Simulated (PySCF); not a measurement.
# Aluminum, di-μ-chlorotetrachlorodi- (Al₂Cl₆): electronic excitations at several levels of theory

How much do the electronic excitations of Aluminum, di-μ-chlorotetrachlorodi- (Al₂Cl₆) (`[Cl][Al-]1([Cl])[Cl+][Al-]([Cl])([Cl])[Cl+]1`) depend on the level of theory, and what does each level cost?

The runs use PySCF 2.14.0, with density-fitted response routines of our own; the level of theory stands in each step. All values are computed, except where a source is named. Atoms count from 0, in the outputs and in this text.

**Measured values to compare with.**

From NIST CCCBDB Release 22 (SRD 101), experimental polarizabilities, for the gas: polarisability 17.886 Å³.

The results are compared with them further down.

## Step 1: Starting geometry

8 atoms, charge 0, multiplicity 1; geometry from: GFN2-xTB.

Bonds of the start (Å): Cl0–Al1 2.03, Al1–Cl2 2.03, Al1–Cl3 2.25, Cl3–Al4 2.25, Al4–Cl5 2.03, Al4–Cl6 2.03, Al4–Cl7 2.25, Cl7–Al1 2.25.

## Step 2: Relaxing the molecule at PBE0-D3(BJ)/def2-SVP

The job: settings as JSON, then the geometry in Å.

```
{"job": {"xc": "PBE0", "basis": "def2-SVP", "d3": "d3bj", "grid": 1, "kind": "geom"}, "charge": 0, "multiplicity": 1}
Cl    -1.547536    -2.649148     0.153580
Al    -1.489061    -0.623475     0.154417
Cl    -2.978316     0.742495     0.307373
Cl    -0.151416     0.016398    -1.535489
Al     1.494642     0.630832    -0.133775
Cl     1.575094     2.655768    -0.137564
Cl     2.971770    -0.748817    -0.283224
Cl     0.152009     0.004179     1.556446
```

The log of the run:

```text
step   0  E = -3244.39241527  max force = 0.022949
step   1  E = -3244.40093391  max force = 0.006055
step   2  E = -3244.40134156  max force = 0.002628
step   3  E = -3244.40144231  max force = 0.001090
step   4  E = -3244.40143568  max force = 0.001236
step   5  E = -3244.40144338  max force = 0.000920
step   6  E = -3244.40144910  max force = 0.000609
step   7  E = -3244.40145183  max force = 0.000300
optimisation converged
```

Wall time 2.1 min (1 thread, shared host).

Along the way:

```tsv
step	energy from step 0 (eV)	largest force component (eV/Å)
0	0.0000	1.1801
1	-0.2318	0.3114
2	-0.2429	0.1351
3	-0.2456	0.0561
4	-0.2455	0.0636
5	-0.2457	0.0473
6	-0.2458	0.0313
7	-0.2459	0.0154
```

Close pairs (by a distance rule), those that changed most:

```tsv
bond	before (Å)	after (Å)	change (Å)
Cl0–Al1	2.027	2.082	+0.056
Al4–Cl5	2.027	2.082	+0.056
Al1–Cl2	2.027	2.081	+0.055
Al4–Cl6	2.027	2.081	+0.054
Cl3–Al4	2.248	2.279	+0.031
Al1–Cl7	2.248	2.279	+0.031
Al4–Cl7	2.248	2.276	+0.029
Al1–Cl3	2.248	2.276	+0.028
```

The next job starts from the end point, and lists it.

```tsv
at the end point	value
point group (found at 0.08 Å tolerance)	D2h
rotational constants (GHz, main isotopes)	0.771, 0.403, 0.328
dipole moment (D)	0.01
```

## Step 3: Excited states and response: HF/def2-SVPD

The job: settings as JSON, then the geometry in Å.

```
{"job": {"kind": "uv", "xc": "HF", "basis": "def2-SVPD", "ip": true}, "charge": 0, "multiplicity": 1}
Cl    -1.748615    -2.643995     0.077304
Al    -1.495398    -0.577296     0.047442
Cl    -3.074505     0.778097     0.083066
Cl    -0.051321    -0.010283    -1.618539
Al     1.477654     0.589632    -0.038869
Cl     1.743454     2.654689    -0.071239
Cl     3.048504    -0.775103    -0.071776
Cl     0.030595     0.030302     1.627043
```

Method: TDDFT HF/def2-SVPD, vertical, gas phase, core orbitals frozen in the response.

The log of the run:

```text
final grid: 94256 points
cycle   1  E = -3240.2345673421  dE =  8.653e-01  |g| = 5.556e-01  |ddm| = 3.926e+00
cycle   2  E = -3240.3215438572  dE = -8.698e-02  |g| = 2.797e-01  |ddm| = 2.161e+00
cycle   3  E = -3240.3453006741  dE = -2.376e-02  |g| = 3.874e-02  |ddm| = 5.560e-01
cycle   4  E = -3240.3460955557  dE = -7.949e-04  |g| = 6.102e-03  |ddm| = 1.778e-01
cycle   5  E = -3240.3461146450  dE = -1.909e-05  |g| = 1.759e-03  |ddm| = 1.855e-02
cycle   6  E = -3240.3461163322  dE = -1.687e-06  |g| = 4.407e-04  |ddm| = 4.830e-03
cycle   7  E = -3240.3461164784  dE = -1.462e-07  |g| = 7.863e-05  |ddm| = 1.437e-03
cycle   8  E = -3240.3461164836  dE = -5.159e-09  |g| = 1.723e-05  |ddm| = 3.233e-04
cycle   9  E = -3240.3461164838  dE = -2.001e-10  |g| = 4.499e-06  |ddm| = 5.900e-05
converged SCF energy = -3240.3461164838

Static polarisability (au): isotropic 110.499, principal 97.255 113.486 120.755

Singlet excitations
state   eV       nm        f      main configurations
  1   9.0299    137.3   0.04208   H->L 0.44, H-1->L+1 0.12, H->L+11 0.09
  2   9.0721    136.7   0.00000   H-1->L 0.40, H->L+1 0.14, H->L+15 0.09
  3   9.0930    136.4   0.00000   H-2->L 0.43, H-4->L+1 0.12, H-2->L+11 0.10
  4   9.1888    134.9   0.00004   H-4->L 0.38, H-2->L+1 0.14, H-2->L+15 0.10
  5   9.2937    133.4   0.00000   H-3->L 0.43, H-3->L+11 0.11, H-6->L+1 0.10
  6   9.5207    130.2   0.47353   H-5->L 0.40, H-7->L+1 0.13
  7   9.5739    129.5   0.00003   H-7->L 0.38, H-5->L+1 0.13, H-7->L+11 0.08
  8   9.5851    129.4   0.33076   H-6->L 0.36, H-3->L+1 0.16, H-3->L+15 0.08
  9   9.8380    126.0   0.00000   H->L+2 0.34, H->L+6 0.30, H-1->L+17 0.13
 10   9.9402    124.7   0.00002   H-1->L+2 0.32, H-1->L+6 0.32, H->L+17 0.17

Triplet excitations (Tamm-Dancoff, eV): 8.5263 8.5458 8.6163 8.6766
Vertical ionisation energy (delta-SCF) = 12.3938 eV
```

Run time: 100 s. Hardware: 1 thread, shared host.

The orbitals next to the gap, with their largest atomic shares:

```tsv
orbital	eV	atoms
HOMO−3	-13.19	Cl0 23 %, Cl5 22 %, Cl6 20 %
HOMO−2	-13.00	Cl6 23 %, Cl2 22 %, Cl0 20 %
HOMO−1	-12.98	Cl6 24 %, Cl2 24 %, Cl0 24 %
HOMO	-12.86	Cl6 23 %, Cl2 23 %, Cl0 22 %
LUMO	1.02	Al1 31 %, Al4 31 %, Cl3 8 %
LUMO+1	1.58	Al4 20 %, Al1 20 %, Cl5 12 %
LUMO+2	2.10	Cl7 31 %, Cl3 31 %, Cl2 8 %
```

With each of the 10 states as a Gaussian band of 0.4 eV half-width at 1/e, the curve within the window shown has maxima at 130 nm (ε 33,000) L/(mol cm). Beyond the last state computed it falls off for lack of states. The curve at chosen wavelengths:

```csv
nm,ε (L/mol/cm)
121,1671
122,3279
123,5847
124,9517
125,14200
126,19500
127,24743
128,29119
129,31905
130,32670
131,31388
132,28414
133,24347
135,15496
136,11660
137,8524
138,6103
139,4312
140,3023
141,2110
142,1466
143,1010
144,688
145,461
146,303
147,194
```

Ground-state properties from the same run:

```tsv
property	computed	measured
dipole moment (D)	0.01	–
polarisability (Å³)	16.37	17.89
HOMO–LUMO gap (eV)	13.88	–
−ε(HOMO) (eV)	12.86	–
```

Measured: gas; NIST CCCBDB Release 22 (SRD 101), experimental polarizabilities.

## Step 4: TDDFT and polarisability: LDA/def2-SVPD

The job, as its differences from that of step 3:

```diff
@@ -1,2 +1,2 @@
-{"job": {"kind": "uv", "xc": "HF", "basis": "def2-SVPD", "ip": true}, "charge": 0, "multiplicity": 1}
+{"job": {"kind": "uv", "xc": "LDA", "basis": "def2-SVPD", "ip": true}, "charge": 0, "multiplicity": 1}
 Cl    -1.748615    -2.643995     0.077304
```

Level: TDDFT LDA/def2-SVPD, vertical, gas phase, core orbitals frozen in the response.

The log of the run:

```text
coarse grid: 12992 points
cycle   1  E = -3234.2095125897  dE =  6.680e-01  |g| = 4.828e-01  |ddm| = 4.732e+00
cycle   2  E = -3234.0803400992  dE =  1.292e-01  |g| = 8.289e-01  |ddm| = 2.510e+00
cycle   3  E = -3234.2759741809  dE = -1.956e-01  |g| = 1.171e-01  |ddm| = 1.539e+00
cycle   4  E = -3234.2797861681  dE = -3.812e-03  |g| = 3.132e-02  |ddm| = 2.149e-01
cycle   5  E = -3234.2800752085  dE = -2.890e-04  |g| = 3.258e-03  |ddm| = 7.857e-02
cycle   6  E = -3234.2800776996  dE = -2.491e-06  |g| = 1.067e-03  |ddm| = 7.468e-03
final grid: 94256 points
cycle   7  E = -3234.5785046426  dE = -9.008e-06  |g| = 2.535e-03  |ddm| = 2.438e-02
cycle   8  E = -3234.5785032548  dE =  1.388e-06  |g| = 3.285e-03  |ddm| = 8.687e-03
cycle   9  E = -3234.5785060770  dE = -2.822e-06  |g| = 6.334e-04  |ddm| = 5.718e-03
cycle  10  E = -3234.5785062005  dE = -1.235e-07  |g| = 1.067e-04  |ddm| = 1.448e-03
cycle  11  E = -3234.5785062036  dE = -3.138e-09  |g| = 3.209e-05  |ddm| = 1.814e-04
cycle  12  E = -3234.5785062039  dE = -3.101e-10  |g| = 3.281e-06  |ddm| = 5.747e-05
converged SCF energy = -3234.5785062039

Static polarisability (au): isotropic 129.021, principal 109.206 133.461 144.395

Singlet excitations
state   eV       nm        f      main configurations
  1   5.9412    208.7   0.00322   H->L 0.99
  2   6.0430    205.2   0.00000   H-1->L 0.97
  3   6.0517    204.9   0.00000   H-2->L 0.99
  4   6.2295    199.0   0.00001   H-3->L 0.97
  5   6.2493    198.4   0.00000   H-4->L 0.99
  6   6.3898    194.0   0.00000   H->L+1 0.98
  7   6.4180    193.2   0.05877   H-5->L 0.98
  8   6.4875    191.1   0.00184   H-1->L+1 0.99
  9   6.4952    190.9   0.00000   H-6->L 0.97
 10   6.5132    190.4   0.00001   H-2->L+1 0.97

Triplet excitations (Tamm-Dancoff, eV): 5.8294 5.9261 5.9473 6.1294
Vertical ionisation energy (delta-SCF) = 10.5188 eV
Vertical electron affinity (delta-SCF) = 0.5750 eV
```

It took 3.6 min on 1 thread, shared host.

This run: HOMO -8.29 eV, LUMO -2.41 eV; lowest singlet 5.94 eV.

## Step 5: TDDFT and polarisability: PBE/def2-SVPD

The job, as its differences from that of step 4:

```diff
@@ -1,2 +1,2 @@
-{"job": {"kind": "uv", "xc": "LDA", "basis": "def2-SVPD", "ip": true}, "charge": 0, "multiplicity": 1}
+{"job": {"kind": "uv", "xc": "PBE", "basis": "def2-SVPD", "ip": true}, "charge": 0, "multiplicity": 1}
 Cl    -1.748615    -2.643995     0.077304
```

With the program's defaults for keys left out, this is: TDDFT PBE/def2-SVPD, vertical, gas phase, core orbitals frozen in the response.

The log of the run:

```text
coarse grid: 12992 points
cycle   1  E = -3243.6170966690  dE =  6.712e-01  |g| = 4.982e-01  |ddm| = 4.883e+00
cycle   2  E = -3243.4951795231  dE =  1.219e-01  |g| = 8.195e-01  |ddm| = 2.632e+00
cycle   3  E = -3243.6892931256  dE = -1.941e-01  |g| = 1.173e-01  |ddm| = 1.565e+00
cycle   4  E = -3243.6932948447  dE = -4.002e-03  |g| = 2.545e-02  |ddm| = 2.213e-01
cycle   5  E = -3243.6934867901  dE = -1.919e-04  |g| = 3.019e-03  |ddm| = 6.974e-02
cycle   6  E = -3243.6934888373  dE = -2.047e-06  |g| = 1.396e-03  |ddm| = 7.370e-03
final grid: 94256 points
cycle   7  E = -3244.1401436865  dE = -2.368e-05  |g| = 2.208e-03  |ddm| = 3.398e-02
cycle   8  E = -3244.1401432774  dE =  4.091e-07  |g| = 2.548e-03  |ddm| = 1.074e-02
cycle   9  E = -3244.1401451540  dE = -1.877e-06  |g| = 2.880e-04  |ddm| = 4.792e-03
cycle  10  E = -3244.1401451744  dE = -2.046e-08  |g| = 1.357e-04  |ddm| = 7.870e-04
cycle  11  E = -3244.1401451797  dE = -5.303e-09  |g| = 2.096e-05  |ddm| = 2.260e-04
cycle  12  E = -3244.1401451798  dE = -9.459e-11  |g| = 7.250e-06  |ddm| = 3.827e-05
converged SCF energy = -3244.1401451798

Static polarisability (au): isotropic 127.863, principal 108.515 132.344 142.731

Singlet excitations
state   eV       nm        f      main configurations
  1   6.0613    204.6   0.00366   H->L 0.99
  2   6.1581    201.3   0.00000   H-1->L 0.98
  3   6.1701    200.9   0.00000   H-2->L 0.99
  4   6.3404    195.5   0.00001   H-3->L 0.98
  5   6.3600    194.9   0.00000   H-4->L 1.00
  6   6.5118    190.4   0.00001   H->L+1 0.98
  7   6.5260    190.0   0.06406   H-5->L 0.98
  8   6.6003    187.8   0.00000   H-6->L 0.97
  9   6.6061    187.7   0.00217   H-1->L+1 0.99
 10   6.6353    186.9   0.00004   H-2->L+1 0.98

Triplet excitations (Tamm-Dancoff, eV): 5.9368 6.0259 6.0503 6.2179
Vertical ionisation energy (delta-SCF) = 10.3789 eV
Vertical electron affinity (delta-SCF) = 0.3840 eV
```

It took 5 min on 1 thread, shared host.

Key values: HOMO -8.17 eV, LUMO -2.16 eV; lowest singlet 6.06 eV.

## Step 6: TDDFT and polarisability: B3LYP/def2-SVPD

The job, as its differences from that of step 5:

```diff
@@ -1,2 +1,2 @@
-{"job": {"kind": "uv", "xc": "PBE", "basis": "def2-SVPD", "ip": true}, "charge": 0, "multiplicity": 1}
+{"job": {"kind": "uv", "xc": "B3LYP", "basis": "def2-SVPD", "ip": true}, "charge": 0, "multiplicity": 1}
 Cl    -1.748615    -2.643995     0.077304
```

Method: TDDFT B3LYP/def2-SVPD, vertical, gas phase, core orbitals frozen in the response.

The log of the run:

```text
coarse grid: 12992 points
cycle   1  E = -3245.2443665326  dE =  7.175e-01  |g| = 5.145e-01  |ddm| = 4.580e+00
cycle   2  E = -3245.1830033436  dE =  6.136e-02  |g| = 6.995e-01  |ddm| = 2.559e+00
cycle   3  E = -3245.3248388113  dE = -1.418e-01  |g| = 6.301e-02  |ddm| = 1.355e+00
cycle   4  E = -3245.3259095838  dE = -1.071e-03  |g| = 1.619e-02  |ddm| = 1.242e-01
cycle   5  E = -3245.3259849773  dE = -7.539e-05  |g| = 1.502e-03  |ddm| = 4.183e-02
cycle   6  E = -3245.3259854672  dE = -4.900e-07  |g| = 6.543e-04  |ddm| = 4.659e-03
final grid: 94256 points
cycle   7  E = -3245.6648495481  dE = -1.317e-05  |g| = 3.453e-03  |ddm| = 3.331e-02
cycle   8  E = -3245.6648500733  dE = -5.252e-07  |g| = 2.968e-03  |ddm| = 1.187e-02
cycle   9  E = -3245.6648522034  dE = -2.130e-06  |g| = 4.731e-04  |ddm| = 5.256e-03
cycle  10  E = -3245.6648522695  dE = -6.615e-08  |g| = 1.039e-04  |ddm| = 1.199e-03
cycle  11  E = -3245.6648522728  dE = -3.241e-09  |g| = 1.408e-05  |ddm| = 1.780e-04
cycle  12  E = -3245.6648522728  dE = -3.365e-11  |g| = 6.081e-06  |ddm| = 3.103e-05
converged SCF energy = -3245.6648522728

Static polarisability (au): isotropic 122.952, principal 105.315 127.154 136.388

Singlet excitations
state   eV       nm        f      main configurations
  1   6.8240    181.7   0.00856   H->L 0.93
  2   6.9152    179.3   0.00000   H-1->L 0.87, H->L+1 0.10
  3   6.9202    179.2   0.00000   H-2->L 0.93
  4   7.0820    175.1   0.00000   H-3->L 0.85, H-2->L+1 0.13
  5   7.1177    174.2   0.00000   H-4->L 0.95
  6   7.3166    169.5   0.15013   H-5->L 0.93
  7   7.3962    167.6   0.00000   H-6->L 0.91
  8   7.4496    166.4   0.00000   H->L+1 0.88, H-1->L 0.10
  9   7.4651    166.1   0.11695   H-7->L 0.84, H-4->L+1 0.13
 10   7.5588    164.0   0.00350   H-1->L+1 0.94

Triplet excitations (Tamm-Dancoff, eV): 6.6063 6.6732 6.7209 6.8526
Vertical ionisation energy (delta-SCF) = 10.9782 eV
Vertical electron affinity (delta-SCF) = 0.2235 eV
```

Run time: 2.8 min. Hardware: 1 thread, shared host.

In short: HOMO -9.27 eV, LUMO -1.56 eV; lowest singlet 6.82 eV.

## Step 7: Excited states and response: PBE0/def2-SVPD

The job, as its differences from that of step 6:

```diff
@@ -1,2 +1,2 @@
-{"job": {"kind": "uv", "xc": "B3LYP", "basis": "def2-SVPD", "ip": true}, "charge": 0, "multiplicity": 1}
+{"job": {"kind": "uv", "xc": "PBE0", "basis": "def2-SVPD", "ip": true}, "charge": 0, "multiplicity": 1}
 Cl    -1.748615    -2.643995     0.077304
```

Level: TDDFT PBE0/def2-SVPD, vertical, gas phase, core orbitals frozen in the response.

The log of the run:

```text
coarse grid: 12992 points
cycle   1  E = -3244.0169781893  dE =  7.146e-01  |g| = 4.741e-01  |ddm| = 4.520e+00
cycle   2  E = -3243.9835217470  dE =  3.346e-02  |g| = 5.928e-01  |ddm| = 2.381e+00
cycle   3  E = -3244.0866993837  dE = -1.032e-01  |g| = 5.196e-02  |ddm| = 1.163e+00
cycle   4  E = -3244.0874339557  dE = -7.346e-04  |g| = 1.327e-02  |ddm| = 1.033e-01
cycle   5  E = -3244.0874831077  dE = -4.915e-05  |g| = 1.723e-03  |ddm| = 3.023e-02
cycle   6  E = -3244.0874837932  dE = -6.855e-07  |g| = 7.614e-04  |ddm| = 5.259e-03
final grid: 94256 points
cycle   7  E = -3244.4239620060  dE = -1.650e-05  |g| = 2.545e-03  |ddm| = 2.537e-02
cycle   8  E = -3244.4239622920  dE = -2.859e-07  |g| = 2.355e-03  |ddm| = 9.080e-03
cycle   9  E = -3244.4239637165  dE = -1.425e-06  |g| = 3.474e-04  |ddm| = 4.058e-03
cycle  10  E = -3244.4239637548  dE = -3.832e-08  |g| = 4.011e-05  |ddm| = 8.257e-04
cycle  11  E = -3244.4239637552  dE = -3.974e-10  |g| = 1.654e-05  |ddm| = 6.979e-05
converged SCF energy = -3244.4239637552

Static polarisability (au): isotropic 121.506, principal 104.215 125.521 134.782

Singlet excitations
state   eV       nm        f      main configurations
  1   7.0946    174.8   0.00994   H->L 0.89
  2   7.1808    172.7   0.00000   H-1->L 0.81, H->L+1 0.16
  3   7.1889    172.5   0.00000   H-2->L 0.90
  4   7.3396    168.9   0.00000   H-3->L 0.40, H-4->L 0.39, H-2->L+1 0.18
  5   7.3833    167.9   0.00000   H-4->L 0.46, H-3->L 0.45
  6   7.5911    163.3   0.17098   H-5->L 0.89
  7   7.6665    161.7   0.00000   H-6->L 0.85, H-5->L+1 0.12
  8   7.7187    160.6   0.12830   H-7->L 0.77, H-4->L+1 0.10, H-3->L+1 0.10
  9   7.7600    159.8   0.00000   H->L+2 0.85, H->L+1 0.09
 10   7.7662    159.6   0.00000   H->L+1 0.73, H-1->L 0.14, H->L+2 0.10

Triplet excitations (Tamm-Dancoff, eV): 6.8378 6.8973 6.9511 7.0667
Vertical ionisation energy (delta-SCF) = 11.1641 eV
Vertical electron affinity (delta-SCF) = 0.1346 eV
```

It took 2.4 min on 1 thread, shared host.

Key values: HOMO -9.58 eV, LUMO -1.34 eV; lowest singlet 7.09 eV.

## Step 8: Ultraviolet spectrum: BHandHLYP/def2-SVPD

The job, as its differences from that of step 7:

```diff
@@ -1,2 +1,2 @@
-{"job": {"kind": "uv", "xc": "PBE0", "basis": "def2-SVPD", "ip": true}, "charge": 0, "multiplicity": 1}
+{"job": {"kind": "uv", "xc": "BHandHLYP", "basis": "def2-SVPD", "ip": true}, "charge": 0, "multiplicity": 1}
 Cl    -1.748615    -2.643995     0.077304
```

Level: TDDFT BHandHLYP/def2-SVPD, vertical, gas phase, core orbitals frozen in the response.

The log of the run:

```text
coarse grid: 12992 points
cycle   1  E = -3245.2634173515  dE =  7.762e-01  |g| = 5.081e-01  |ddm| = 4.257e+00
cycle   2  E = -3245.2785694622  dE = -1.515e-02  |g| = 4.837e-01  |ddm| = 2.342e+00
cycle   3  E = -3245.3476126883  dE = -6.904e-02  |g| = 2.980e-02  |ddm| = 9.725e-01
cycle   4  E = -3245.3479025776  dE = -2.899e-04  |g| = 1.017e-02  |ddm| = 8.363e-02
cycle   5  E = -3245.3479318838  dE = -2.931e-05  |g| = 1.645e-03  |ddm| = 2.112e-02
cycle   6  E = -3245.3479328003  dE = -9.165e-07  |g| = 3.731e-04  |ddm| = 4.723e-03
final grid: 94256 points
cycle   7  E = -3245.5661847697  dE = -7.256e-06  |g| = 2.061e-03  |ddm| = 2.230e-02
cycle   8  E = -3245.5661854375  dE = -6.678e-07  |g| = 1.235e-03  |ddm| = 6.320e-03
cycle   9  E = -3245.5661857893  dE = -3.518e-07  |g| = 1.492e-04  |ddm| = 2.054e-03
cycle  10  E = -3245.5661857956  dE = -6.376e-09  |g| = 6.051e-05  |ddm| = 4.162e-04
cycle  11  E = -3245.5661857968  dE = -1.194e-09  |g| = 6.967e-06  |ddm| = 1.404e-04
cycle  12  E = -3245.5661857969  dE = -2.365e-11  |g| = 2.387e-06  |ddm| = 1.752e-05
converged SCF energy = -3245.5661857969

Static polarisability (au): isotropic 117.003, principal 101.306 120.708 128.994

Singlet excitations
state   eV       nm        f      main configurations
  1   7.7818    159.3   0.01807   H->L 0.74, H-1->L+2 0.15
  2   7.8471    158.0   0.00000   H-1->L 0.66, H->L+2 0.22
  3   7.8687    157.6   0.00000   H-2->L 0.74, H-4->L+2 0.13
  4   7.9921    155.1   0.00001   H-4->L 0.64, H-2->L+2 0.23
  5   8.0754    153.5   0.00000   H-3->L 0.75, H-7->L+2 0.12
  6   8.2893    149.6   0.27194   H-5->L 0.71, H-6->L+2 0.16
  7   8.3546    148.4   0.00001   H-6->L 0.67, H-5->L+2 0.19
  8   8.3960    147.7   0.18696   H-7->L 0.62, H-3->L+2 0.25
  9   8.5425    145.1   0.00000   H->L+1 0.79, H-1->L+10 0.09
 10   8.6394    143.5   0.00001   H-1->L+1 0.78, H->L+10 0.11

Triplet excitations (Tamm-Dancoff, eV): 7.4538 7.4971 7.5682 7.6636
Vertical ionisation energy (delta-SCF) = 11.7423 eV
```

It took 2 min on 1 thread, shared host.

Key values: HOMO -10.81 eV, LUMO -0.59 eV; lowest singlet 7.78 eV.

## Step 9: Side by side: electronic excitations

Excitations and ground-state properties, with basis size and wall time:

```tsv
run	lowest singlet (eV)	brightest (eV)	f	gap (eV)	α (Å³)	μ (D)	functions	time
HF/def2-SVPD	9.03	9.52	0.474	13.88	16.37	0.01	210	100 s
LDA/def2-SVPD	5.94	6.42	0.059	5.88	19.12	0.01	210	3.6 min
PBE/def2-SVPD	6.06	6.53	0.064	6.01	18.95	0.01	210	5 min
B3LYP/def2-SVPD	6.82	7.32	0.150	7.70	18.22	0.01	210	2.8 min
PBE0/def2-SVPD	7.09	7.59	0.171	8.24	18.01	0.01	210	2.4 min
BHandHLYP/def2-SVPD	7.78	8.29	0.272	10.23	17.34	0.01	210	2 min
```

Measured polarisability: 17.89 Å³ (gas; NIST CCCBDB Release 22 (SRD 101), experimental polarizabilities).

## Step 10: What came out

| quantity | value |
| --- | --- |
| point group | D2h |
| rotational constants (main isotopes) | 0.77, 0.40, 0.33 GHz |
| lowest singlet (HF/def2-SVPD) | 9.03 eV (137 nm), f = 0.042 |
| brightest single state of those computed | state 6, 9.52 eV, f = 0.474 |
| lowest triplet | 8.53 eV |
| vertical ionisation energy (ΔSCF) | 12.39 eV |
| range of the lowest singlet | 5.94 to 9.03 eV |

**Reading.** Single values in the summary come from the first run of each kind that ended normally (HF/def2-SVPD), which need not be the best level. The optimisation took 7 steps and gained 0.246 eV; among the close pairs (by a distance rule), Cl0–Al1 changed most, from 2.027 to 2.082 Å. The first singlet state (HOMO→LUMO 0.44, HOMO−1→LUMO+1 0.12) lies at 9.03 eV and is weak; of the 10 states computed, the strongest absorption comes from state 6 at 9.52 eV. The lowest triplet lies 0.50 eV below the lowest singlet (triplets in Tamm-Dancoff, singlets in full TDDFT). ΔSCF puts the ionisation energy at 12.39 eV, 0.47 eV below −ε(HOMO). The polarisability is 8 % below the measured 17.89 Å³. The lowest singlet runs from 5.94 eV (LDA/def2-SVPD) to 9.03 eV (HF/def2-SVPD), while the orbital gap spans 5.88 to 13.88 eV. The lowest state need not be the same one in every run. The runs solved for a few states only, so the brightest column depends on that window. For the measured polarisability, PBE0/def2-SVPD misses least (0.12 Å³, 2.4 min) and HF/def2-SVPD most (1.51 Å³, 100 s). One molecule ranks no method: errors cancel, and vibration and temperature are missing from all runs.
